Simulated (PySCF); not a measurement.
# PhOCH2F: NMR shifts and electronic excitations in gas and solvents, part 2 of 2

PySCF 2.14.0. Atoms count from 0. The steps go on from the part before.

### 5 NMR shieldings: wB97X-D/pcSseg-1 in chloroform

What the job is given:

```
{"job": {"kind": "nmr", "xc": "wB97X-D", "basis": "pcSseg-1", "solvent": "chloroform", "pop": false}, "charge": 0, "multiplicity": 1}
F      2.629900    -0.958796     0.521455
C      2.221483    -0.150866    -0.502492
O      1.320485     0.792379    -0.078632
C      0.025831     0.417244     0.145194
C     -0.360809    -0.901983     0.394470
C     -1.710817    -1.187704     0.601184
C     -2.667053    -0.176106     0.578321
C     -2.265286     1.140627     0.346105
C     -0.925373     1.440193     0.127351
H      1.786205    -0.797192    -1.287045
H      3.098347     0.397887    -0.877071
H      0.387100    -1.692574     0.461479
H     -2.010743    -2.220046     0.796770
H     -3.720285    -0.409387     0.747499
H     -3.005062     1.944620     0.329730
H     -0.589928     2.461131    -0.064107
```

With the program's defaults for keys left out, this is: GIAO wB97X-D/pcSseg-1 NMR shielding, non-relativistic, IEF-PCM chloroform.

Log:

```text
coarse grid: 14120 points
cycle   1  E = -445.6494884628  dE =  1.863e+00  |g| = 7.287e-01  |ddm| = 3.787e+00
cycle   2  E = -445.6619170304  dE = -1.243e-02  |g| = 7.566e-01  |ddm| = 9.013e-01
cycle   3  E = -445.7491062326  dE = -8.719e-02  |g| = 5.326e-02  |ddm| = 4.096e-01
cycle   4  E = -445.7496313782  dE = -5.251e-04  |g| = 2.535e-02  |ddm| = 6.939e-02
cycle   5  E = -445.7497773818  dE = -1.460e-04  |g| = 5.640e-03  |ddm| = 2.940e-02
cycle   6  E = -445.7497842973  dE = -6.916e-06  |g| = 2.383e-03  |ddm| = 7.044e-03
final grid: 138872 points
cycle   7  E = -445.8226531778  dE = -1.766e-04  |g| = 4.915e-03  |ddm| = 5.079e-02
cycle   8  E = -445.8226554759  dE = -2.298e-06  |g| = 4.256e-03  |ddm| = 8.565e-03
cycle   9  E = -445.8226581736  dE = -2.698e-06  |g| = 6.408e-04  |ddm| = 2.935e-03
cycle  10  E = -445.8226582670  dE = -9.335e-08  |g| = 1.817e-04  |ddm| = 1.179e-03
cycle  11  E = -445.8226582745  dE = -7.489e-09  |g| = 4.885e-05  |ddm| = 2.217e-04
cycle  12  E = -445.8226582754  dE = -9.699e-10  |g| = 2.070e-05  |ddm| = 9.931e-05
converged SCF energy = -445.8226582754

GIAO shielding tensors (ppm)
atom      isotropic    diamagn.    paramagn.     s11        s22        s33       span
  0 F      353.152     475.832    -122.680    254.973    351.068    453.414    198.441
  1 C       81.542     241.448    -159.906     59.936     76.684    108.006     48.070
  2 O      184.901     400.108    -215.207    143.600    148.239    262.864    119.263
  3 C       19.529     255.212    -235.683    -73.213     17.407    114.394    187.607
  4 C       64.838     257.364    -192.527    -25.719     47.144    173.087    198.806
  5 C       47.251     253.922    -206.672    -65.318     31.481    175.588    240.906
  6 C       55.382     254.559    -199.177    -54.919     42.771    178.294    233.213
  7 C       47.458     253.989    -206.531    -64.160     31.212    175.323    239.483
  8 C       60.309     253.089    -192.779    -31.442     47.473    164.896    196.338
  9 H       25.844      29.703      -3.860     22.888     25.820     28.823      5.935
 10 H       25.506      26.876      -1.370     20.436     25.843     30.239      9.803
 11 H       23.985      32.605      -8.620     18.823     23.962     29.169     10.346
 12 H       23.730      29.778      -6.047     20.243     24.178     26.771      6.528
 13 H       24.017      28.713      -4.695     20.756     24.909     26.387      5.632
 14 H       23.725      28.771      -5.046     20.332     24.459     26.384      6.052
 15 H       24.028      30.967      -6.939     20.132     24.103     27.848      7.716
```

Run time: 79 s. Hardware: 1 thread, shared host.

This run: δ C3 165.7, C5 137.9, C6 129.9, C4 122.7, H12 7.63, H11 7.35 ppm (means over like atoms).

### 6 Ultraviolet spectrum: B3LYP/def2-SVPD

The job, as its differences from that of step 5:

```diff
@@ -1,2 +1,2 @@
-{"job": {"kind": "nmr", "xc": "wB97X-D", "basis": "pcSseg-1", "solvent": "chloroform", "pop": false}, "charge": 0, "multiplicity": 1}
+{"job": {"kind": "uv", "xc": "B3LYP", "basis": "def2-SVPD", "dynamic": true, "nstates": 6, "ntriplets": 0}, "charge": 0, "multiplicity": 1}
 F      2.629900    -0.958796     0.521455
```

Level: TDDFT B3LYP/def2-SVPD, vertical, gas phase, core orbitals frozen in the response.

Log:

```text
coarse grid: 14120 points
cycle   1  E = -445.5333640619  dE =  1.400e+00  |g| = 6.986e-01  |ddm| = 1.635e+01
cycle   2  E = -445.4455812616  dE =  8.778e-02  |g| = 9.950e-01  |ddm| = 4.553e+00
cycle   3  E = -445.6282289349  dE = -1.826e-01  |g| = 8.475e-02  |ddm| = 1.701e+00
cycle   4  E = -445.6293269787  dE = -1.098e-03  |g| = 4.631e-02  |ddm| = 4.908e-01
cycle   5  E = -445.6298656704  dE = -5.387e-04  |g| = 1.209e-02  |ddm| = 2.507e-01
cycle   6  E = -445.6298977502  dE = -3.208e-05  |g| = 5.481e-03  |ddm| = 4.502e-02
cycle   7  E = -445.6299057304  dE = -7.980e-06  |g| = 8.065e-04  |ddm| = 1.838e-02
final grid: 138872 points
cycle   8  E = -445.7151446378  dE = -5.925e-05  |g| = 5.709e-03  |ddm| = 3.007e-01
cycle   9  E = -445.7151376105  dE =  7.027e-06  |g| = 8.241e-03  |ddm| = 6.000e-02
cycle  10  E = -445.7151519791  dE = -1.437e-05  |g| = 1.061e-03  |ddm| = 3.171e-02
cycle  11  E = -445.7151522285  dE = -2.494e-07  |g| = 3.180e-04  |ddm| = 3.705e-03
cycle  12  E = -445.7151522487  dE = -2.021e-08  |g| = 1.407e-04  |ddm| = 1.657e-03
cycle  13  E = -445.7151522530  dE = -4.369e-09  |g| = 2.931e-05  |ddm| = 4.370e-04
cycle  14  E = -445.7151522532  dE = -1.853e-10  |g| = 1.099e-05  |ddm| = 1.604e-04
converged SCF energy = -445.7151522532

Static polarisability (au): isotropic 86.806, principal 55.327 91.805 113.286

Singlet excitations
state   eV       nm        f      main configurations
  1   5.1844    239.1   0.01622   H->L 0.72, H-1->L+1 0.26
  2   5.8649    211.4   0.06241   H->L+1 0.71, H-1->L 0.26
  3   6.4178    193.2   0.02055   H->L+2 0.90
  4   6.7615    183.4   0.24076   H->L+3 0.69, H-1->L 0.19
  5   6.8037    182.2   0.34789   H-1->L+1 0.48, H->L 0.17, H-1->L 0.12
  6   6.8633    180.6   0.36395   H-1->L 0.30, H->L+3 0.23, H-1->L+1 0.14
```

Run time: 1.8 min. Hardware: 1 thread, shared host.

Frontier orbitals and where they lie:

| orbital | eV | atoms |
| --- | --- | --- |
| HOMO−3 | -9.46 | O2 22 %, F0 12 %, C6 11 % |
| HOMO−2 | -9.31 | O2 28 %, F0 10 %, C3 9 % |
| HOMO−1 | -7.28 | C4 22 %, C7 21 %, C8 19 % |
| HOMO | -6.69 | C6 21 %, C3 18 %, O2 16 % |
| LUMO | -0.64 | C5 20 %, C8 19 %, C7 18 % |
| LUMO+1 | -0.38 | C6 21 %, C3 21 %, C7 12 % |
| LUMO+2 | 0.56 | C1 17 %, H9 8 %, C5 8 % |

With each of the 6 states as a Gaussian band of 0.4 eV half-width at 1/e, the curve within the window shown has maxima at 182 nm (ε 38,000) L/(mol cm). Beyond the last state computed it falls off for lack of states. The curve at chosen wavelengths:

```csv
nm,ε (L/mol/cm)
173,18254
177,31010
181,38219
185,35649
189,26209
192,18298
196,10102
200,5536
204,3649
208,3054
212,2792
216,2458
220,2020
223,1687
227,1318
231,1067
235,910
239,798
243,694
247,581
251,461
254,373
258,268
262,182
266,118
270,73
```

Further results of this job:

```csv
property,computed
dipole moment (D),1.51
polarisability (Å³),12.86
HOMO–LUMO gap (eV),6.05
−ε(HOMO) (eV),6.69
C6 with itself (au),2961
```

### 7 Ultraviolet spectrum: B3LYP/def2-SVPD in chloroform

The job, as its differences from that of step 6:

```diff
@@ -1,2 +1,2 @@
-{"job": {"kind": "uv", "xc": "B3LYP", "basis": "def2-SVPD", "dynamic": true, "nstates": 6, "ntriplets": 0}, "charge": 0, "multiplicity": 1}
+{"job": {"kind": "uv", "xc": "B3LYP", "basis": "def2-SVPD", "solvent": "chloroform", "nstates": 6, "ntriplets": 0}, "charge": 0, "multiplicity": 1}
 F      2.629900    -0.958796     0.521455
```

With the program's defaults for keys left out, this is: TDDFT B3LYP/def2-SVPD, vertical, IEF-PCM chloroform (non-equilibrium linear response), core orbitals frozen in the response.

Log:

```text
coarse grid: 14120 points
cycle   1  E = -445.5420166821  dE =  1.392e+00  |g| = 6.890e-01  |ddm| = 1.642e+01
cycle   2  E = -445.4649973757  dE =  7.702e-02  |g| = 9.609e-01  |ddm| = 4.213e+00
cycle   3  E = -445.6335160618  dE = -1.685e-01  |g| = 8.210e-02  |ddm| = 1.572e+00
cycle   4  E = -445.6346548319  dE = -1.139e-03  |g| = 3.850e-02  |ddm| = 4.540e-01
cycle   5  E = -445.6350216413  dE = -3.668e-04  |g| = 8.507e-03  |ddm| = 2.211e-01
cycle   6  E = -445.6350357766  dE = -1.414e-05  |g| = 4.178e-03  |ddm| = 3.002e-02
cycle   7  E = -445.6350400327  dE = -4.256e-06  |g| = 5.210e-04  |ddm| = 1.379e-02
final grid: 138872 points
cycle   8  E = -445.7202261083  dE = -6.017e-05  |g| = 5.616e-03  |ddm| = 3.014e-01
cycle   9  E = -445.7202208875  dE =  5.221e-06  |g| = 7.728e-03  |ddm| = 5.557e-02
cycle  10  E = -445.7202332536  dE = -1.237e-05  |g| = 9.012e-04  |ddm| = 2.822e-02
cycle  11  E = -445.7202334257  dE = -1.721e-07  |g| = 2.443e-04  |ddm| = 3.203e-03
cycle  12  E = -445.7202334367  dE = -1.095e-08  |g| = 1.203e-04  |ddm| = 1.459e-03
cycle  13  E = -445.7202334396  dE = -2.895e-09  |g| = 2.372e-05  |ddm| = 3.117e-04
cycle  14  E = -445.7202334397  dE = -1.203e-10  |g| = 4.870e-06  |ddm| = 1.506e-04
converged SCF energy = -445.7202334397

Static polarisability (au): isotropic 108.871, principal 68.409 118.482 139.720

Singlet excitations
state   eV       nm        f      main configurations
  1   5.1798    239.4   0.02573   H->L 0.74, H-1->L+1 0.24
  2   5.8323    212.6   0.09222   H->L+1 0.74, H-1->L 0.23
  3   6.4804    191.3   0.12401   H->L+2 0.79, H-1->L 0.15
  4   6.6583    186.2   0.57107   H-1->L 0.37, H-1->L+1 0.20, H->L+1 0.14
  5   6.6690    185.9   0.58460   H-1->L+1 0.51, H-1->L 0.19, H->L 0.14
  6   6.9393    178.7   0.02188   H->L+3 0.84, H->L+4 0.08
```

It took 89 s on 1 thread, shared host.

Key values: HOMO -6.67 eV, LUMO -0.61 eV; lowest singlet 5.18 eV.

### 8 Comparing the runs: NMR shifts

Shifts (ppm) of some atoms, chosen among heavy atoms and hydrogens apart, means over like atoms, with basis size and wall time (the measured row can stand on another reference than the computed rows):

```csv
run,C3,C5,C1,H12,H11,F0,O2,functions,time
PBE0/pcSseg-1 in chloroform,164.4,136.5,103.7,7.61,7.33,-169.8,163.8,188,70 s
WP04/pcSseg-1 in chloroform,165.2,135.7,105.9,7.26,7.05,-166.0,157.1,188,62 s
wB97X-D/pcSseg-1 in chloroform,165.7,137.9,103.7,7.63,7.35,-163.7,154.7,188,79 s
measured,–,–,–,–,–,-148.7,–,–,–
```

Measured: G. Saielli, R. Bini, A. Bagno, Computational 19F NMR. 2. Organic compounds, RSC Adv. 2014, ESI (exp. from Berger-Braun-Kalinowski 1994 and Everett 1995).

### 9 Run by run: electronic excitations

Excitations and ground-state properties, with basis size and wall time:

```
                          run  lowest singlet (eV)  brightest (eV)      f  gap (eV)  α (Å³)  μ (D)  functions     time
              B3LYP/def2-SVPD                 5.18            6.86  0.364      6.05   12.86   1.51        242  1.8 min
B3LYP/def2-SVPD in chloroform                 5.18            6.67  0.585      6.07   16.13   1.82        242     89 s
```

### 10 What came out

What follows sums up all 2 parts.

```
                                                                           quantity                                  value
                                                                        point group                                     C1
                                               rotational constants (main isotopes)                   4.11, 1.07, 0.87 GHz
¹³C shifts against TMS (PBE0/pcSseg-1, chloroform, means over atoms taken as alike)  164.4, 136.5, 128.8, 121.7, 103.7 ppm
 ¹H shifts against TMS (PBE0/pcSseg-1, chloroform, means over atoms taken as alike)             7.61, 7.33, 7.33, 5.72 ppm
                               ¹⁹F shifts against CFCl3 (PBE0/pcSseg-1, chloroform)                             -169.8 ppm
                                 ¹⁷O shifts against H2O (PBE0/pcSseg-1, chloroform)                              163.8 ppm
                                           measured, and computed on the same scale                F0 δ -148.7, -169.8 ppm
                                                   lowest singlet (B3LYP/def2-SVPD)            5.18 eV (239 nm), f = 0.016
                                           brightest single state of those computed            state 6, 6.86 eV, f = 0.364
                                                           range of the shift of O2                     154.7 to 163.8 ppm
                                                        range of the lowest singlet                        5.18 to 5.18 eV
```

Relaxing lowered the energy by 0.051 eV in 7 steps; the close pair that moved most is O2–C3, from 1.384 to 1.366 Å. The one measured ¹⁹F shift is missed by -21.1 ppm (computed less measured, unscaled). Vibration and temperature are missing from the calculation, and it holds one conformer, so part of the miss against the measured shifts is not the functional's. NICS(1)zz of -28 ppm above the planar ring from C3 marks a diatropic (aromatic) ring current. The lowest singlet, at 5.18 eV, is HOMO→LUMO 0.72, HOMO−1→LUMO+1 0.26 and is weak; of the 6 states computed, the strongest absorption comes from state 6 at 6.86 eV (the last computed, so partners may be missing). States above −ε(HOMO) lie where TDDFT describes them poorly and they hang on the basis; the brightest is among them. Across the 3 runs the shift of O2 moves most, between 154.7 (wB97X-D/pcSseg-1 in chloroform) and 163.8 ppm (PBE0/pcSseg-1 in chloroform).
